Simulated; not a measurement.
# MgNi5Se6: a closer look at a trial structure, part 2 of 3

This session takes a relaxed cell of MgNi5Se6 and sets out to see whether it has a gap, which orbitals make up the states near it and how charge is shared, tighten the relaxation and compute its phonons.

DFT PBE, scalar-relativistic, plane waves, PAW.

### 3 Tight relaxation for the response runs, on the response runs' mesh and smearing

input.yaml

```yaml
crystal:
  lattice:
    - [3.870489069, 0.0, 0.0]
    - [0.0, 3.870489069, 0.0]
    - [0.0, 0.0, 16.1744452876]
  atoms:
    - { symbol: Mg, position: [0.0, 0.0, 0.0] }
    - { symbol: Ni, position: [0.0, 0.0, 0.6577979297] }
    - { symbol: Ni, position: [0.5, 0.5, 0.8160589425] }
    - { symbol: Ni, position: [0.5, 0.5, 0.1839410575] }
    - { symbol: Ni, position: [0.0, 0.0, 0.3422020703] }
    - { symbol: Ni, position: [0.5, 0.5, 0.5] }
    - { symbol: Se, position: [0.5, 0.0, 0.8961891721] }
    - { symbol: Se, position: [0.0, 0.5, 0.1038108279] }
    - { symbol: Se, position: [0.5, 0.0, 0.2632742383] }
    - { symbol: Se, position: [0.0, 0.5, 0.4211893046] }
    - { symbol: Se, position: [0.5, 0.0, 0.5788106954] }
    - { symbol: Se, position: [0.0, 0.5, 0.7367257617] }
basis:
  ecutwfc: 420
kpoints:
  mp_grid: { grid: [10, 10, 4] }
hamiltonian:
  xc: pbe
scf:
  occupations: { method: fermi_dirac, width: 0.15 }
output:
  forces: true
  stress: true
  eigenvalues: true
relax:
  adjacent_minimum: "off"
  f_tol: 0.001
  max_steps: 60
  cell: { stress_tol: 0.01 }
```

Launch:

```
dft run input.yaml --threads 4 --pin off --max-ram 8192MiB --backend cpu --events-out ev --progress --plain --runs-dir out
```

Log:

```text
Warning: RAYON_NUM_THREADS=4 ignored (pool sized by the plan → 4); use --threads N
band count auto-derived: 120 (N_el = 196.0; filled up to band 98; 118 by the electrons, moments and atoms)
Engine: dft, x86_64-unknown-linux-gnu
Pseudopotentials: kind: paw
Pseudopotential: Mg, paw, valence charge 10, recommended cutoff 420 eV (normal), Mg.paw
Pseudopotential: Ni, paw, valence charge 18, recommended cutoff 420 eV (normal), Ni.paw
Pseudopotential: Se, paw, valence charge 16, recommended cutoff 420 eV (normal), Se.paw
Functional definition: PBE
  parameter kappa = 0.804
  parameter beta = 0.06672455060314922
  exchange = pbe_x(kappa = kappa, mu = beta*pi^2/3)
  correlation = pbe_c(beta = beta)
Crystal: 12 atoms, lattice volume = 242.304 Å³
Basis set: ecut = 420 eV, 4775 PW (Γ), exchange–correlation on 54×54×240 points (8 copies of the dense FFT grid, shifted against one another)
Bands: 120, of which v1, the nominal top of the filled ones, is band 98 counted from 1 (97 counted from 0)
Symmetry: 8 space group operations
Space group: P-4m2 (ITA 115), of the structure as read, at distance tolerance 6.2e-5 Å
k-points: 63 of 400 (time reversal used)
Non-local potential: Mg, projectors of the file, l = 0: 3, l = 1: 2, l = 2: 1
Non-local potential: Ni, projectors of the file, l = 0: 3, l = 1: 2, l = 2: 3, l = 3: 1
Non-local potential: Se, projectors of the file, l = 0: 2, l = 1: 2, l = 2: 3, l = 3: 1
PAW form: soft (Blöchl's): semilocal exchange-correlation on the pseudo side does not see the compensation charge
PAW one-centre angular grid: Mg, 110 points (default); XC on 64 Gauss nodes
PAW one-centre angular grid: Ni, 590 points (default); XC on 64 Gauss nodes
PAW one-centre angular grid: Se, 590 points (default); XC on 64 Gauss nodes
Initial density: superposition of atomic densities (neutral atoms: chi_scale 0, normalization atom), corrected by the library's trained network
Initial wavefunctions: pseudopotential atomic-orbital guess
Functional: x = pbe(κ = 0.804, μ = 0.2195149727645171), c = pbe(β = 0.06672455060314922)
SCF iter   1: F=—  HF=-63941.196960 eV  |F-HF|=—  |Δ(HF+E_count)|=         —  Δρ=1.09e-2  dr2=6.39e-1  ethr=1.77e-3  ⟨swp⟩=5.2  Hψ=26046  notcnv=0  defer=344
preconditioner: auto → LDOS  [metal: Δε(μ)=0.005 eV  Ē_g=8.936 eV  σ=0.150 eV  W_gap=0.01  n_scr=84 (ndim 8)  ℏωp=22.4 eV  f_vac=0.103  D(μ)=11.69/eV (n_scr^D=102)  β→1.0]
SCF iter   2: F=—  HF=-63941.175725 eV  |F-HF|=—  |Δ(HF+E_count)|=   2.12e-2  Δρ=2.35e-3  dr2=8.98e-3  ethr=3.26e-4  ⟨swp⟩=1.0  Hψ=8694  notcnv=0  defer=376
SCF iter   3: F=—  HF=-63941.179094 eV  |F-HF|=—  |Δ(HF+E_count)|=   3.37e-3  Δρ=2.03e-3  dr2=1.07e-2  ethr=4.58e-6  ⟨swp⟩=2.0  Hψ=13217  notcnv=0  defer=376
SCF iter   4: F=—  HF=-63941.178703 eV  |F-HF|=—  |Δ(HF+E_count)|=   3.92e-4  Δρ=1.60e-3  dr2=6.35e-3  ethr=4.58e-6  ⟨swp⟩=2.0  Hψ=9196  notcnv=0  defer=376
SCF iter   5: F=—  HF=-63941.178489 eV  |F-HF|=—  |Δ(HF+E_count)|=   2.14e-4  Δρ=7.03e-4  dr2=1.27e-3  ethr=3.24e-6  ⟨swp⟩=1.0  Hψ=6990  notcnv=0  defer=376
SCF iter   6: F=—  HF=-63941.178426 eV  |F-HF|=—  |Δ(HF+E_count)|=   6.29e-5  Δρ=2.09e-4  dr2=1.09e-4  ethr=6.45e-7  ⟨swp⟩=1.0  Hψ=6990  notcnv=0  defer=376
SCF iter   7: F=—  HF=-63941.178428 eV  |F-HF|=—  |Δ(HF+E_count)|=   2.17e-6  Δρ=3.47e-5  dr2=3.32e-6  ethr=5.54e-8  ⟨swp⟩=1.4  Hψ=7073  notcnv=0  defer=376
SCF iter   8: F=—  HF=-63941.178145 eV  |F-HF|=—  |Δ(HF+E_count)|=   2.84e-4  Δρ=6.80e-6  dr2=2.03e-7  ethr=1.70e-9  ⟨swp⟩=2.0  Hψ=8192  notcnv=0  defer=376
SCF iter   9: F=—  HF=-63941.178145 eV  |F-HF|=—  |Δ(HF+E_count)|=   2.00e-8  Δρ=8.42e-6  dr2=1.68e-7  ethr=5.10e-11  ⟨swp⟩=9.8  Hψ=35546  notcnv=0
SCF iter  10: F=-63941.178145 eV  HF=-63941.178145 eV  |F-HF|=1.06e-8  |Δ(HF+E_count)|=   8.71e-9  Δρ=2.40e-6  dr2=1.10e-8  ethr=5.10e-11  ⟨swp⟩=3.0  Hψ=22742  notcnv=0
SCF 1 converged in 10 iterations: F = -63941.178145 eV  dr2 = 1.10e-8
relax step   1: F+E_penalty+E_count = -63941.17814467 eV  Δ(F+E_penalty+E_count) = +0.000e0 eV  max|allowed force component| = 3.877e-2 eV/Å  Δτ_max = 0.0000 Å  P = +0.388 GPa  Ω = 242.304 Å³  (10 SCF iters, dr2 threshold 1.00e-7 eV, accepted)
[... 13 lines left out ...]
relax step   2: F+E_penalty+E_count = -63941.17954234 eV  Δ(F+E_penalty+E_count) = -1.398e-3 eV  max|allowed force component| = 1.562e-2 eV/Å  Δτ_max = 0.0031 Å  P = +0.141 GPa  Ω = 243.069 Å³  energy of the carried Pulay correction = -1.042e-4 eV  (6 SCF iters, dr2 threshold 4.32e-7 eV, accepted)
[... 12 lines left out ...]
relax step   3: F+E_penalty+E_count = -63941.17974236 eV  Δ(F+E_penalty+E_count) = -2.000e-4 eV  max|allowed force component| = 1.572e-3 eV/Å  Δτ_max = 0.0019 Å  P = -0.001 GPa  Ω = 243.510 Å³  energy of the carried Pulay correction = -1.642e-4 eV  (7 SCF iters, dr2 threshold 6.10e-8 eV, accepted)
[... 11 lines left out ...]
relax step   4: F+E_penalty+E_count = -63941.17975178 eV  Δ(F+E_penalty+E_count) = -9.419e-6 eV  max|allowed force component| = 1.482e-3 eV/Å  Δτ_max = 0.0002 Å  P = +0.004 GPa  Ω = 243.491 Å³  energy of the carried Pulay correction = -1.616e-4 eV  (7 SCF iters, dr2 threshold 3.47e-10 eV, accepted)
[... 11 lines left out ...]
relax step   5: F+E_penalty+E_count = -63941.17975151 eV  Δ(F+E_penalty+E_count) = +2.750e-7 eV  max|allowed force component| = 3.338e-4 eV/Å  Δτ_max = 0.0006 Å  P = -0.000 GPa  Ω = 243.506 Å³  energy of the carried Pulay correction = -1.637e-4 eV  (8 SCF iters, dr2 threshold 1.37e-10 eV, accepted)
[... 12 lines left out ...]
relax step   6: F+E_penalty+E_count = -63941.17991339 eV  Δ(F+E_penalty+E_count) = -1.619e-4 eV  max|allowed force component| = 3.227e-4 eV/Å  Δτ_max = 0.0000 Å  P = -0.001 GPa  Ω = 243.506 Å³  stress off target by 1.84e-3 GPa  SCF on the basis re-selected at this cell (its energy is not comparable with the rows above)  (9 SCF iters)
basis re-selected at this cell: Δ(F+E_penalty+E_count) = -1.619e-4 eV, ΔP = -0.001 GPa vs the last step (what re-selecting the basis moved, of the pressure what is left beyond the Pulay correction that the steps carried, after the strain that the cell walked since its last selection, with what the two solves' SCF thresholds leave and, on support functions, any second-order correction that the steps lacked; it is no measure of the basis error at this ecutwfc). This SCF's stress stands 1.84e-3 GPa from its target on what of the cell is left free (relax.cell.stress_tol is 1.00e-2 GPa) and its largest allowed force component is 3.23e-4 eV/Å (relax.f_tol is 1.00e-3 eV/Å): within both
SCF converged after 9 iterations
Free energy (F): -63941.179913 eV
Harris-Foulkes:  -63941.179913 eV  (|F-HF|=7.28e-12)
Internal energy: -63940.320384 eV  (E = F + TS)
E sigma→0 (E₀):  -63940.750149 eV
Entropy (-TS):   -0.859529 eV (-71.627 meV/atom)
Fermi energy:    9.118992 eV
--- Per-component energies (eV) ---
  E_band       = -4768.094485
  E_kinetic    = 2197.223171
  E_local      = -43226.224847  (includes V_loc(G=0)·N_el)
  E_nonlocal   = -270.991036
  E_hartree    = 19539.655338
  E_xc         = -1072.017452
  E_vxc        = -1165.179248  (∫ρ·V_xc dr)
  E_paw        = -19932.219632  (= ΣΔE_a)
  E_vpaw       = -1382.232245  (= ΣTr[D̂ρ^β])
  E_aug_tail   = -0.000861  (compensation charges beyond the density's cutoff)
  E_ewald      = -21175.745065
  E_smearing   = -0.859529  (= −TS)
  E_closure    = 0.000000  (closes the sum)
  Σ components = -63941.179913   (vs F -63941.179913, Δ=0.00e0)
--- Forces (eV/Å), atoms counted from 1 ---
  atom   1  Mg     0.00000000     0.00000000     0.00000000
  atom   2  Ni     0.00000000     0.00000000    -0.00018993
  atom   3  Ni    -0.00000000    -0.00000000     0.00005045
  atom   4  Ni    -0.00000000    -0.00000000    -0.00005045
  atom   5  Ni     0.00000000     0.00000000     0.00018993
  atom   6  Ni    -0.00000000    -0.00000000    -0.00000000
  atom   7  Se    -0.00000000    -0.00000000     0.00032267
  atom   8  Se    -0.00000000    -0.00000000    -0.00032267
  atom   9  Se    -0.00000000    -0.00000000     0.00011983
  atom  10  Se    -0.00000000    -0.00000000    -0.00005533
  atom  11  Se    -0.00000000    -0.00000000     0.00005533
  atom  12  Se    -0.00000000    -0.00000000    -0.00011983
  max |Σ_I F_I| component: 2.37e-16 eV/Å
--- Stress (GPa, compression-positive) ---
       -0.000843       0.000000      -0.000000
        0.000000      -0.000843      -0.000000
       -0.000000      -0.000000      -0.001845
  P = ⅓ Tr σ = -0.0012 GPa (-0.012 kbar)
--- Band table (eV; the first three rows and the last of 63) ---
  k-point 0: bands = ["-93.9772", "-93.9772", "-93.9748", "-93.8743", "-93.8743", "-66.4999", "-54.4283", "-54.4283", "-54.4197", "-54.4197", "-54.4097", "-54.4097", "-54.3360", "-54.3359", "-54.3294", "-54.3294", "-54.3286", "-54.2868", "-54.2868", "-54.2496", "-54.2496", "-38.9307", "-38.9306", "-38.9306", "-38.9302", "-38.9292", "-38.9292", "-38.9245", "-38.9244", "-38.9229", "-38.9226", "-38.9115", "-38.9115", "-38.9110", "-38.9110", "-38.9091", "-38.9091", "-38.9067", "-38.9067", "-38.9016", "-38.9016", "-38.2717", "-38.2717", "-38.2700", "-38.2699", "-38.2343", "-38.2343", "-38.2214", "-38.2214", "-38.2130", "-38.2129", "-33.2666", "-33.2666", "-33.2314", "-5.1495", "-4.8663", "-4.5486", "-4.0994", "-3.9248", "-3.6575", "3.7310", "4.1272", "4.2045", "5.0013", "5.1218", "5.4161", "5.4161", "5.4463", "5.4463", "5.4995", "5.4995", "5.5439", "5.5439", "5.7880", "5.8549", "5.8549", "7.1728", "7.1728", "7.2989", "7.3301", "7.3831", "7.4426", "7.4602", "7.5047", "7.5509", "7.6555", "7.6623", "7.7884", "8.1431", "8.3668", "8.3668", "8.5390", "8.8246", "8.8246", "9.3968", "9.5643", "9.5643", "9.7021", "10.1145", "10.1145", "10.7297", "10.7297", "10.7581", "11.6607", "12.4295", "13.0361", "13.1825", "13.5655", "13.7330", "13.8158", "14.2800", "14.3597", "14.8289", "14.9467", "15.8496", "15.8496", "16.0648", "16.7924", "16.9458", "16.9458"]
[... 3 lines left out ...]
--- Relaxed structure (5 steps of the walk, 5 accepted, 1 SCFs on fresh bases) ---
  F+E_penalty+E_count = -63941.17991339 eV   max|allowed force component| = 3.227e-4 eV/Å   (the final SCF, on the basis selected at the relaxed cell)
  cell:  # Å, volume = 243.5063 Å³
    - [3.880438189242518, -2.152245494912225e-33, 8.483899495811485e-19]
    - [-2.152245494912225e-33, 3.880438189242518, -1.9878378529397635e-33]
    - [3.545349586943895e-18, -8.307005657375869e-33, 16.171440193971428]
  atoms:
    - { symbol: Mg, position: [-7.350396096354722e-34, -1.5860790686383188e-33, -1.1171966572446252e-21] }
    - { symbol: Ni, position: [-1.3073516414037805e-20, 6.219917916228657e-36, 0.6579106438987368] }
    - { symbol: Ni, position: [0.49999999999999994, 0.49999999999999994, 0.8162384265842032] }
    - { symbol: Ni, position: [0.49999999999999994, 0.49999999999999994, 0.18376157341579685] }
    - { symbol: Ni, position: [1.3073516414035301e-20, 1.5549794790571736e-34, 0.34208935610126306] }
    - { symbol: Ni, position: [0.49999999999999994, 0.49999999999999994, 0.5] }
    - { symbol: Se, position: [0.49999999999999994, -7.899295753610449e-34, 0.8964676930280908] }
    - { symbol: Se, position: [3.230513959954211e-20, 0.49999999999999994, 0.10353230697190922] }
    - { symbol: Se, position: [0.49999999999999994, 3.047759778952064e-34, 0.26314061128183214] }
    - { symbol: Se, position: [2.128570883966951e-20, 0.49999999999999994, 0.4210057884333904] }
    - { symbol: Se, position: [0.49999999999999994, 6.219917916228657e-36, 0.5789942115666096] }
    - { symbol: Se, position: [-1.549915658322335e-20, 0.49999999999999994, 0.736859388718168] }
```

It took 2.7 min on 4 threads of Intel Xeon 6975P-C (Granite Rapids), shared host; peak memory 1.8 GiB.

The steps of the relaxation:

```csv
step,E - E(step 1) (eV/cell),largest force component (eV/Å),pressure (GPa),volume (Å³)
1,0.0000,0.0388,0.39,242.30
2,-0.0014,0.0156,0.14,243.07
3,-0.0016,0.0016,0.00,243.51
4,-0.0016,0.0015,0.00,243.49
5,-0.0016,0.0003,0.00,243.51
6,-0.0018,0.0003,0.00,243.51
```

Step 1 is the start. Step 6 repeats the geometry before it on a plane-wave basis chosen anew for that cell, so its energy need not be comparable with the rows above.

|  | before | after | change |
| --- | --- | --- | --- |
| a (Å) | 3.870 | 3.880 | +0.3 % |
| b (Å) | 3.870 | 3.880 | +0.3 % |
| c (Å) | 16.174 | 16.171 | 0.0 % |
| volume (Å³/atom) | 20.19 | 20.29 | +0.5 % |
| shortest distance (Å) | 2.317 | 2.322 | +0.2 % |
| space group (0.01 Å) | P-4m2 | P-4m2 | same |

Forces and stress were held to the start's 8 operations: a distortion of lower symmetry was not tested.

### 4 A further run, with the input changed

input.yaml

```yaml
crystal:
  lattice:
    - [3.8804381892, 0.0, 0.0]
    - [0.0, 3.8804381892, 0.0]
    - [0.0, 0.0, 16.171440194]
  atoms:
    - { symbol: Mg, position: [0.0, 0.0, 0.0] }
    - { symbol: Ni, position: [0.0, 0.0, 0.6579106439] }
    - { symbol: Ni, position: [0.5, 0.5, 0.8162384266] }
    - { symbol: Ni, position: [0.5, 0.5, 0.1837615734] }
    - { symbol: Ni, position: [0.0, 0.0, 0.3420893561] }
    - { symbol: Ni, position: [0.5, 0.5, 0.5] }
    - { symbol: Se, position: [0.5, 0.0, 0.896467693] }
    - { symbol: Se, position: [0.0, 0.5, 0.103532307] }
    - { symbol: Se, position: [0.5, 0.0, 0.2631406113] }
    - { symbol: Se, position: [0.0, 0.5, 0.4210057884] }
    - { symbol: Se, position: [0.5, 0.0, 0.5789942116] }
    - { symbol: Se, position: [0.0, 0.5, 0.7368593887] }
basis:
  ecutwfc: 420
kpoints:
  mp_grid: { grid: [10, 10, 4] }
hamiltonian:
  xc: pbe
scf:
  occupations: { method: fermi_dirac, width: 0.15 }
  max_iter: many
output:
  forces: true
  eigenvalues: true
  stress: true
```

Launch:

```
dft run input.yaml --threads 4 --pin off --max-ram 8192MiB --backend cpu --events-out ev --progress --plain --runs-dir out
```

Log:

```text
Error: YAML parse error: error: line 27 column 13: invalid u64
  --> <input>:27:13
   |
25 | scf:
26 |   occupations: { method: fermi_dirac, width: 0.15 }
27 |   max_iter: many
   |             ^ invalid u64
28 | output:
29 |   forces: true
   |
```

It took 0.02 s on 4 threads of Intel Xeon 6975P-C (Granite Rapids), shared host; peak memory 0.028 GiB.

### 5 What went wrong

The run ended at the input check. It says: «line 27 column 13: invalid u64»

Look at the input: scf.max_iter is many. The parser can't turn the typed value into what the key holds.

What to do: delete scf.max_iter (the default then holds).

### 6 Force constants and dispersion

input.yaml

```yaml
crystal:
  lattice:
    - [3.8804381892, 0.0, 0.0]
    - [0.0, 3.8804381892, 0.0]
    - [0.0, 0.0, 16.171440194]
  atoms:
    - { symbol: Mg, position: [0.0, 0.0, 0.0] }
    - { symbol: Ni, position: [0.0, 0.0, 0.6579106439] }
    - { symbol: Ni, position: [0.5, 0.5, 0.8162384266] }
    - { symbol: Ni, position: [0.5, 0.5, 0.1837615734] }
    - { symbol: Ni, position: [0.0, 0.0, 0.3420893561] }
    - { symbol: Ni, position: [0.5, 0.5, 0.5] }
    - { symbol: Se, position: [0.5, 0.0, 0.896467693] }
    - { symbol: Se, position: [0.0, 0.5, 0.103532307] }
    - { symbol: Se, position: [0.5, 0.0, 0.2631406113] }
    - { symbol: Se, position: [0.0, 0.5, 0.4210057884] }
    - { symbol: Se, position: [0.5, 0.0, 0.5789942116] }
    - { symbol: Se, position: [0.0, 0.5, 0.7368593887] }
basis:
  ecutwfc: 420
kpoints:
  mp_grid: { grid: [10, 10, 4] }
hamiltonian:
  xc: pbe
scf:
  occupations: { method: fermi_dirac, width: 0.15 }
output:
  eigenvalues: true
phonons:
  method: dfpt
  qmesh: [2, 2, 1]
  temperatures: { t_max: 1000, t_step: 100 }
  qpath:
    path:
      - [[0.0, 0.0, 0.0], [0.0, 0.5, 0.0], [0.5, 0.5, 0.0], [0.0, 0.0, 0.0], [0.0, 0.0, 0.5], [0.0, 0.5, 0.5], [0.5, 0.5, 0.5], [0.0, 0.0, 0.5]]
      - [[0.0, 0.5, 0.0], [0.0, 0.5, 0.5]]
      - [[0.5, 0.5, 0.0], [0.5, 0.5, 0.5]]
    npoints: 8
```

Launch:

```
dft run input.yaml --threads 4 --pin off --max-ram 8192MiB --backend cpu --events-out ev --progress --plain --runs-dir out
```

Log:

```text
Warning: RAYON_NUM_THREADS=4 ignored (pool sized by the plan → 4); use --threads N
band count auto-derived: 120 (N_el = 196.0; filled up to band 98; 118 by the electrons, moments and atoms)
[... 10 set-up lines as earlier in the session ...]
Crystal: 12 atoms, lattice volume = 243.506 Å³
Basis set: ecut = 420 eV, 4807 PW (Γ), exchange–correlation on 54×54×240 points (8 copies of the dense FFT grid, shifted against one another)
Bands: 120, of which v1, the nominal top of the filled ones, is band 98 counted from 1 (97 counted from 0)
[... 1 set-up line as earlier in the session ...]
k-points: 63 of 400 (time reversal used)
[... 10 set-up lines as earlier in the session ...]
SCF iter   1: F=—  HF=-63941.198460 eV  |F-HF|=—  |Δ(HF+E_count)|=         —  Δρ=1.08e-2  dr2=6.24e-1  ethr=1.77e-3  ⟨swp⟩=5.2  Hψ=26071  notcnv=0  defer=341
preconditioner: auto → LDOS  [metal: Δε(μ)=0.002 eV  Ē_g=8.907 eV  σ=0.150 eV  W_gap=0.00  n_scr=84 (ndim 8)  ℏωp=22.3 eV  f_vac=0.106  D(μ)=11.79/eV (n_scr^D=102)  β→1.0]
SCF iter   2: F=—  HF=-63941.177540 eV  |F-HF|=—  |Δ(HF+E_count)|=   2.09e-2  Δρ=2.36e-3  dr2=9.30e-3  ethr=3.18e-4  ⟨swp⟩=1.0  Hψ=8694  notcnv=0  defer=374
SCF iter   3: F=—  HF=-63941.180824 eV  |F-HF|=—  |Δ(HF+E_count)|=   3.28e-3  Δρ=2.01e-3  dr2=1.06e-2  ethr=4.74e-6  ⟨swp⟩=2.0  Hψ=13222  notcnv=0  defer=374
SCF iter   4: F=—  HF=-63941.180462 eV  |F-HF|=—  |Δ(HF+E_count)|=   3.62e-4  Δρ=1.62e-3  dr2=6.56e-3  ethr=4.74e-6  ⟨swp⟩=2.0  Hψ=9166  notcnv=0  defer=374
SCF iter   5: F=—  HF=-63941.180252 eV  |F-HF|=—  |Δ(HF+E_count)|=   2.10e-4  Δρ=7.29e-4  dr2=1.35e-3  ethr=3.35e-6  ⟨swp⟩=1.0  Hψ=6996  notcnv=0  defer=374
SCF iter   6: F=—  HF=-63941.180190 eV  |F-HF|=—  |Δ(HF+E_count)|=   6.20e-5  Δρ=2.17e-4  dr2=1.16e-4  ethr=6.89e-7  ⟨swp⟩=1.0  Hψ=6996  notcnv=0  defer=374
SCF iter   7: F=—  HF=-63941.180191 eV  |F-HF|=—  |Δ(HF+E_count)|=   5.56e-7  Δρ=3.56e-5  dr2=3.54e-6  ethr=5.92e-8  ⟨swp⟩=1.4  Hψ=7083  notcnv=0  defer=374
SCF iter   8: F=—  HF=-63941.179913 eV  |F-HF|=—  |Δ(HF+E_count)|=   2.78e-4  Δρ=7.23e-6  dr2=2.31e-7  ethr=1.81e-9  ⟨swp⟩=2.0  Hψ=8032  notcnv=0  defer=374
SCF iter   9: F=—  HF=-63941.179913 eV  |F-HF|=—  |Δ(HF+E_count)|=   1.89e-8  Δρ=7.97e-6  dr2=1.53e-7  ethr=1.18e-10  ⟨swp⟩=2.0  Hψ=9098  notcnv=0  defer=374
SCF iter  10: F=—  HF=-63941.179913 eV  |F-HF|=—  |Δ(HF+E_count)|=   8.35e-9  Δρ=2.13e-6  dr2=9.35e-9  ethr=7.79e-11  ⟨swp⟩=1.0  Hψ=6996  notcnv=0  defer=374
SCF iter  11: F=—  HF=-63941.179913 eV  |F-HF|=—  |Δ(HF+E_count)|=  2.69e-10  Δρ=4.64e-7  dr2=2.57e-10  ethr=4.77e-12  ⟨swp⟩=2.0  Hψ=8524  notcnv=0  defer=374
SCF iter  12: F=—  HF=-63941.179913 eV  |F-HF|=—  |Δ(HF+E_count)|=  2.91e-11  Δρ=1.64e-7  dr2=6.42e-11  ethr=1.00e-12  ⟨swp⟩=1.2  Hψ=7018  notcnv=0  defer=374
SCF iter  13: F=—  HF=-63941.179913 eV  |F-HF|=—  |Δ(HF+E_count)|=    0.00e0  Δρ=8.76e-8  dr2=1.46e-11  ethr=1.00e-12  ⟨swp⟩=1.0  Hψ=6996  notcnv=0  defer=374
SCF iter  14: F=-63941.179913 eV  HF=-63941.179913 eV  |F-HF|=1.46e-11  |Δ(HF+E_count)|=  1.46e-11  Δρ=3.50e-8  dr2=3.83e-12  ethr=1.00e-12  ⟨swp⟩=11.0  Hψ=40390  notcnv=0
SCF 1 converged in 14 iterations: F = -63941.179913 eV  dr2 = 3.83e-12
phonons: the bands overlap, so this run is a metal and interpolates without the dipole-dipole term. If the crystal is really an insulator or semiconductor, its LO-TO splitting is missing
NSCF: frozen V_eff on 63 k-points
WARN: eigensolver did not converge (k=59): 1 band(s) unlocked after 20 sweeps at ethr=5.34e-12 eV (storage-precision floor; scheduled 1.00e-12 eV) (lowest unlocked band 119, counted from 0; max residual 1.32e-5 eV among the unlocked bands, 1.32e-5 eV over every band; other slots of this pass that fall short are told together in one closing line; warning suppressed until the next SCF loop or pass starts)
WARN: eigensolver did not converge in 3 slots of this pass, the one above among them; of largest residual over every band (k=62): 1 band(s) unlocked (lowest unlocked band 119, counted from 0; max residual 7.21e-3 eV among the unlocked bands, 7.21e-3 eV over every band); of lowest unlocked band (k=59): band 119
NSCF: frozen V_eff on 108 k-points
DFPT response loops at q = (0, 0, 0) (fractional): preconditioner auto → Kerker (q_TF=auto, 2.631 Å⁻¹) (partly filled bands, converged f_vac=0.103); β = 1.00, the filter's whole step (`scf.mixing.beta` (0.50) is not read by the response loops under this deck's `scf.mixing.preconditioner`; to damp them name `kerker` or `kerker_dos`, under which they read `scf.mixing.beta`, and type it under 1.00, their step now; both keys bind the ground state too); Broyden in place of MSR1
NSCF: frozen V_eff on 216 k-points
DFPT response loops at q = (0, -0.5, 0) (fractional): mixed as the last ones told, above
phonons.qmesh, q = [0.0000, -0.5000, 0.0000]: its response loops start from zero, take more passes and end by a threshold: the memory limit or budget leaves too little room for the subspace of the ground state's own states beside the solves, or none could be made (phonons.method)
```

Run time: 48 min. Hardware: 4 threads of Intel Xeon 6975P-C (Granite Rapids), shared host.

Time ran out before the run ended; nothing from it is used below.

(Continued in part 3 of 3.)
